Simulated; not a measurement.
# TiSe (P4/nmm): settings compared, part 2 of 2

Earlier steps stand in the parts before.

## Step 4: Relaxation of cell and atoms, PBEsol+D3(BJ)-ATM

File input.yaml:

```yaml
crystal:
  lattice:
    - [4.178357, 0.0, 0.0]
    - [0.0, 4.178357, 0.0]
    - [0.0, 0.0, 5.984423]
  atoms:
    - { symbol: Se, position: [0.0, 0.5, 0.760556] }
    - { symbol: Se, position: [0.5, 0.0, 0.239444] }
    - { symbol: Ti, position: [0.0, 0.0, 0.0] }
    - { symbol: Ti, position: [0.5, 0.5, 0.0] }
hamiltonian:
  xc: pbesol
  pseudopotentials: { kind: paw }
  dispersion: d3bjatm
kpoints:
  mp_grid: { grid: [7, 7, 5] }
scf:
  occupations: { method: fermi_dirac, width: 0.05 }
output:
  forces: true
  stress: true
  eigenvalues: true
relax:
  f_tol: 0.01
  max_steps: 40
  cell: { stress_tol: 0.05 }
```

Potentials or basis: built-in PAW.

Started as:

```bash
dft run input.yaml --threads 2 --pin off --max-ram 5632MiB --backend cpu --events-out ev --progress --plain --runs-dir out
```

The log of the run:

```text
Warning: RAYON_NUM_THREADS=2 ignored (pool sized by the plan → 2); use --threads N
Engine: dft, x86_64-unknown-linux-gnu
Pseudopotentials: kind: paw
Pseudopotential: Se, paw, valence charge 16, recommended cutoff 420 eV (normal), Se.paw
Pseudopotential: Ti, paw, valence charge 12, recommended cutoff 420 eV (normal), Ti.paw
Functional definition: PBEsol
  exchange = pbesol_x
  correlation = pbesol_c
Crystal: 4 atoms, lattice volume = 104.480 Å³
Basis set: ecut = 420 eV, 1989 PW (Γ), exchange–correlation on 60×60×90 points (8 copies of the dense FFT grid, shifted against one another)
Bands: 34, of which v1, the nominal top of the filled ones, is band 28 counted from 1 (27 counted from 0)
Symmetry: 16 space group operations
Space group: P4/nmm (ITA 129), of the structure as read, at distance tolerance 4.7e-5 Å
k-points: 30 of 245
Non-local potential: Se, projectors of the file, l = 0: 2, l = 1: 2, l = 2: 3, l = 3: 1
Non-local potential: Ti, projectors of the file, l = 0: 3, l = 1: 2, l = 2: 3, l = 3: 1
PAW form: soft (Blöchl's): semilocal exchange-correlation on the pseudo side does not see the compensation charge
PAW frozen core: Se, regenerated for the run's functional, and the local potential with it (the file was generated under x = pbe(κ = 0.804, μ = 0.2195149727645171), c = pbe(β = 0.06672455060314922))
PAW frozen core: Ti, regenerated for the run's functional, and the local potential with it (the file was generated under x = pbe(κ = 0.804, μ = 0.2195149727645171), c = pbe(β = 0.06672455060314922))
PAW one-centre angular grid: Se, 590 points (default); XC on 64 Gauss nodes
PAW one-centre angular grid: Ti, 590 points (default); XC on 64 Gauss nodes
Initial density: superposition of atomic densities (neutral atoms: chi_scale 0, normalization atom), corrected by the library's trained network
Initial wavefunctions: pseudopotential atomic-orbital guess
Functional: x = pbesol(κ = 0.804, μ = 0.12345679012345678), c = pbesol(β = 0.046)
SCF iter   1: F=—  HF=-15800.740250 eV  |F-HF|=—  |Δ(HF+E_count)|=         —  Δρ=5.88e-3  dr2=3.25e-2  ethr=1.77e-3  ⟨swp⟩=5.7  Hψ=3920  notcnv=0
preconditioner: auto → LDOS  [metal: Δε(μ)=0.064 eV  Ē_g=6.513 eV  σ=0.050 eV  W_gap=0.28  n_scr=28 (ndim 8)  ℏωp=16.2 eV  f_vac=0.188  D(μ)=3.95/eV (n_scr^D=36)  β→1.0]
SCF iter   2: F=—  HF=-15800.735455 eV  |F-HF|=—  |Δ(HF+E_count)|=   4.79e-3  Δρ=2.72e-3  dr2=6.38e-3  ethr=5.80e-5  ⟨swp⟩=2.1  Hψ=2282  notcnv=0
[... 113 lines left out ...]
  E_hartree    = 3136.711938
  E_xc         = -402.798930
  E_vxc        = -442.865072  (∫ρ·V_xc dr)
  E_paw        = -5781.785991  (= ΣΔE_a)
  E_vpaw       = 93.357523  (= ΣTr[D̂ρ^β])
  E_aug_tail   = -0.000901  (compensation charges beyond the density's cutoff)
  E_ewald      = -5777.914110
  E_disp       = -1.661764  (pairwise vdW)
  E_core_change = 2.295669  (= ΣΔE_core)
  E_smearing   = -0.026329  (= −TS)
  E_closure    = 0.000000  (closes the sum)
  Σ components = -15801.112465   (vs F -15801.112465, Δ=0.00e0)
--- Forces (eV/Å), atoms counted from 1 ---
  atom   1  Se     0.00000000     0.00000000     0.00355599
  atom   2  Se     0.00000000     0.00000000    -0.00355599
  atom   3  Ti     0.00000000     0.00000000    -0.00000000
  atom   4  Ti     0.00000000     0.00000000     0.00000000
  max |Σ_I F_I| component: 4.34e-19 eV/Å
--- Stress (GPa, compression-positive) ---
        0.024541       0.000000       0.000000
        0.000000       0.024541       0.000000
        0.000000       0.000000      -0.021310
  P = ⅓ Tr σ = 0.0093 GPa (0.093 kbar)
--- Band table (eV; the first three rows and the last of 30) ---
  k-point 0: bands = ["-45.3708", "-45.2798", "-36.6858", "-36.6858", "-36.6843", "-36.6843", "-36.6804", "-36.6798", "-36.6768", "-36.6757", "-36.6637", "-36.6623", "-21.9584", "-21.8490", "-21.8362", "-21.8362", "-21.4893", "-21.4893", "-3.1419", "-1.6627", "6.1701", "7.6245", "7.6245", "7.9376", "7.9376", "8.2537", "10.0774", "11.3158", "11.8021", "12.7699", "13.2170", "13.2170", "13.3217", "13.8403"]
  k-point 1: bands = ["-45.3707", "-45.2798", "-36.6857", "-36.6857", "-36.6845", "-36.6845", "-36.6804", "-36.6798", "-36.6771", "-36.6754", "-36.6637", "-36.6623", "-21.9593", "-21.8493", "-21.8361", "-21.8361", "-21.4893", "-21.4893", "-3.0131", "-1.7837", "6.0914", "7.2541", "7.2541", "7.7948", "8.3505", "8.3505", "10.0886", "11.3867", "12.0324", "13.1182", "13.2787", "13.2787", "13.8348", "14.3306"]
  k-point 2: bands = ["-45.3707", "-45.2798", "-36.6854", "-36.6854", "-36.6847", "-36.6847", "-36.6803", "-36.6799", "-36.6774", "-36.6751", "-36.6636", "-36.6624", "-21.9608", "-21.8498", "-21.8359", "-21.8359", "-21.4892", "-21.4892", "-2.7035", "-2.0835", "6.0903", "6.9706", "6.9706", "7.0596", "8.6991", "8.6991", "10.1070", "11.5578", "12.5264", "13.5129", "13.5129", "13.8111", "13.8348", "14.4754"]
  k-point 29: bands = ["-45.3267", "-45.3222", "-36.6854", "-36.6854", "-36.6832", "-36.6832", "-36.6800", "-36.6800", "-36.6766", "-36.6765", "-36.6631", "-36.6631", "-21.9105", "-21.9000", "-21.8975", "-21.8909", "-21.4695", "-21.4519", "-2.0215", "-1.9830", "6.3081", "6.4142", "7.0313", "7.3919", "7.8648", "8.1339", "11.0486", "11.2773", "11.3787", "11.4688", "12.5198", "12.5889", "13.0180", "13.0581"]
--- Relaxed structure (7 steps of the walk, 7 accepted, 1 SCFs on fresh bases) ---
  F+E_penalty+E_count = -15801.11246476 eV   max|allowed force component| = 3.556e-3 eV/Å   (the final SCF, on the basis selected at the relaxed cell)
  cell:  # Å, volume = 79.8607 Å³
    - [4.096771063712677, -1.1853262485878908e-33, 0.0]
    - [-1.1853262485878908e-33, 4.096771063712677, 0.0]
    - [0.0, 0.0, 4.758275763690427]
  atoms:
    - { symbol: Se, position: [-1.7554949826285982e-35, 0.5, 0.7003710961369755] }
    - { symbol: Se, position: [0.5, 1.4404061395926804e-36, 0.29962890386302476] }
    - { symbol: Ti, position: [1.557439138434601e-35, -1.4404061395926946e-36, 5.797462766174142e-19] }
    - { symbol: Ti, position: [0.5, 0.5, 5.797462766174138e-19] }
```

Run time: 40 s. Hardware: 2 threads of AMD EPYC 7R43 (Zen 3), shared host; peak memory 0.49 GiB.

Results:

| Property | Result |
| --- | --- |
| Free energy | -15801.1125 eV |
| Relaxed volume | 19.97 Å³/atom |
| Relaxed cell | a = 4.097 Å, b = 4.097 Å, c = 4.758 Å, α = 90.00°, β = 90.00°, γ = 90.00° |
| Space group after relaxing (to 0.05 Å) | P4/nmm (No. 129) |
| Energy gained by relaxing | 94.8 meV/atom |
| Ionic steps | 8 |
| Pressure after relaxing | 0.0 GPa |
| Largest force after relaxing | 0.004 eV/Å |
| Band gap on the k mesh | none (metal or under the smearing width) |

Forces on the atoms (eV/Å):
```
Se   0.000  0.000  0.004
Se   0.000  0.000 -0.004
Ti   0.000  0.000  0.000
Ti   0.000  0.000  0.000
```

The path:
```
step  energy change (eV)  largest force (eV/Å)  volume (Å³)
   1              0.0000                0.3225       104.48
   2             -0.1956                0.2259        92.30
   3             -0.2793                0.1663        87.22
   4             -0.3449                0.1069        83.60
   5             -0.3787                0.0904        80.26
   6             -0.3803                0.0907        79.74
   7             -0.3812                0.0038        79.86
   8             -0.3794                0.0036        79.86
```

Final structure:
```
CELL_PARAMETERS angstrom
4.09677 0.00000 0.00000
0.00000 4.09677 0.00000
0.00000 0.00000 4.75828
ATOMIC_POSITIONS crystal
Se 0.00000 0.50000 0.70037
Se 0.50000 0.00000 0.29963
Ti 0.00000 0.00000 0.00000
Ti 0.50000 0.50000 0.00000
```

Levels at points of the mesh, in eV from the Fermi level:
| k point | band 25 | band 26 | band 27 | band 28 | band 29 | band 30 | band 31 | band 32 |
| --- | --- | --- | --- | --- | --- | --- | --- | --- |
| (0.00, 0.00, 0.00) | -3.50 | -3.18 | -1.36 | -0.12 | 0.37 | 1.33 | 1.78 | 1.78 |

Caveat: the volume moved by over 15 %; the plane-wave basis is chosen anew once the cell has moved, so the energies of steps on either side of that aren't comparable; the PAW data sets come from PBE, with cores solved anew for the run's functional, which leaves a small shift of forces and pressure.

## Step 5: Relaxation of cell and atoms, PBEsol+D4

input.yaml: that of step 4 with these lines changed.

```diff
@@ -13,3 +13,3 @@
   pseudopotentials: { kind: paw }
-  dispersion: d3bjatm
+  dispersion: d4
 kpoints:
```

Started as:

```bash
dft run input.yaml --threads 2 --pin off --max-ram 5632MiB --backend cpu --events-out ev --progress --plain --runs-dir out
```

Run time: 38 s. Hardware: 2 threads of AMD EPYC 7R43 (Zen 3), shared host; peak memory 0.49 GiB.

It converged, with:

| Item | Value |
| --- | --- |
| Free energy | -15800.2083 eV |
| Relaxed volume | 21.25 Å³/atom |
| Relaxed cell | a = 4.116 Å, b = 4.116 Å, c = 5.017 Å, α = 90.00°, β = 90.00°, γ = 90.00° |
| Space group after relaxing (to 0.05 Å) | P4/nmm (No. 129) |
| Energy gained by relaxing | 44.8 meV/atom |
| Ionic steps | 8 |
| Pressure after relaxing | 0.0 GPa |
| Band gap on the k mesh | none (metal or under the smearing width) |

Step by step:
| step | energy change (eV) | largest force (eV/Å) | volume (Å³) |
| --- | --- | --- | --- |
| 1 | 0.0000 | 0.3396 | 104.48 |
| 2 | -0.1053 | 0.1491 | 93.01 |
| 3 | -0.1475 | 0.1147 | 88.48 |
| 4 | -0.1785 | 0.0346 | 85.92 |
| 5 | -0.1808 | 0.0206 | 84.97 |
| 6 | -0.1808 | 0.0104 | 85.10 |
| 7 | -0.1808 | 0.0004 | 84.99 |
| 8 | -0.1793 | 0.0005 | 84.99 |

Final structure:
```cif
data_structure
_symmetry_space_group_name_H-M 'P 1'
_symmetry_Int_Tables_number 1
_cell_length_a 4.1158
_cell_length_b 4.1158
_cell_length_c 5.0173
_cell_angle_alpha 90.000
_cell_angle_beta 90.000
_cell_angle_gamma 90.000
_cell_volume 84.99
loop_
_atom_site_label
_atom_site_type_symbol
_atom_site_fract_x
_atom_site_fract_y
_atom_site_fract_z
_atom_site_occupancy
Se1 Se 0.00000 0.50000 0.71729 1
Se2 Se 0.50000 0.00000 0.28271 1
Ti1 Ti 0.00000 0.00000 0.00000 1
Ti2 Ti 0.50000 0.50000 0.00000 1
```

Levels at points of the mesh, in eV from the Fermi level:
```tsv
k point	band 25	band 26	band 27	band 28	band 29	band 30	band 31	band 32
(0.00, 0.00, 0.00)	-3.64	-3.42	-1.35	0.27	0.51	1.22	1.67	1.79
```

Caveat: the volume moved by over 15 %; the plane-wave basis is chosen anew once the cell has moved, so the energies of steps on either side of that aren't comparable; the PAW data sets come from PBE, with cores solved anew for the run's functional, which leaves a small shift of forces and pressure.

## Step 6: The runs side by side

| level | gap on the mesh (eV) | pressure (GPa) | relaxed volume (Å³/atom) |
| --- | --- | --- | --- |
| PBEsol | none | 0.0 | 22.65 |
| PBEsol+D3(BJ) | none | 0.0 | 19.72 |
| PBEsol+D3(BJ)-ATM | none | 0.0 | 19.97 |
| PBEsol+D4 | none | 0.0 | 21.25 |

Alike in all rows: task relaxation of cell and atoms; potentials or basis built-in PAW; no spin polarisation; cell relaxed; k mesh 7 × 7 × 5; cutoff (eV) 420; smearing fermi-dirac 0.05 eV.

Caveats: the plane-wave basis is chosen anew once the cell has moved, so the energies of steps on either side of that aren't comparable; the PAW data sets come from PBE, with cores solved anew for the run's functional, which leaves a small shift of forces and pressure; the volume moved by over 15 % (some runs); this functional lacks dispersion, which binds the layers, so the pressure and a relaxed spacing across them are unreliable (some runs).

Absolute energies hang on the potentials; compare differences alone.
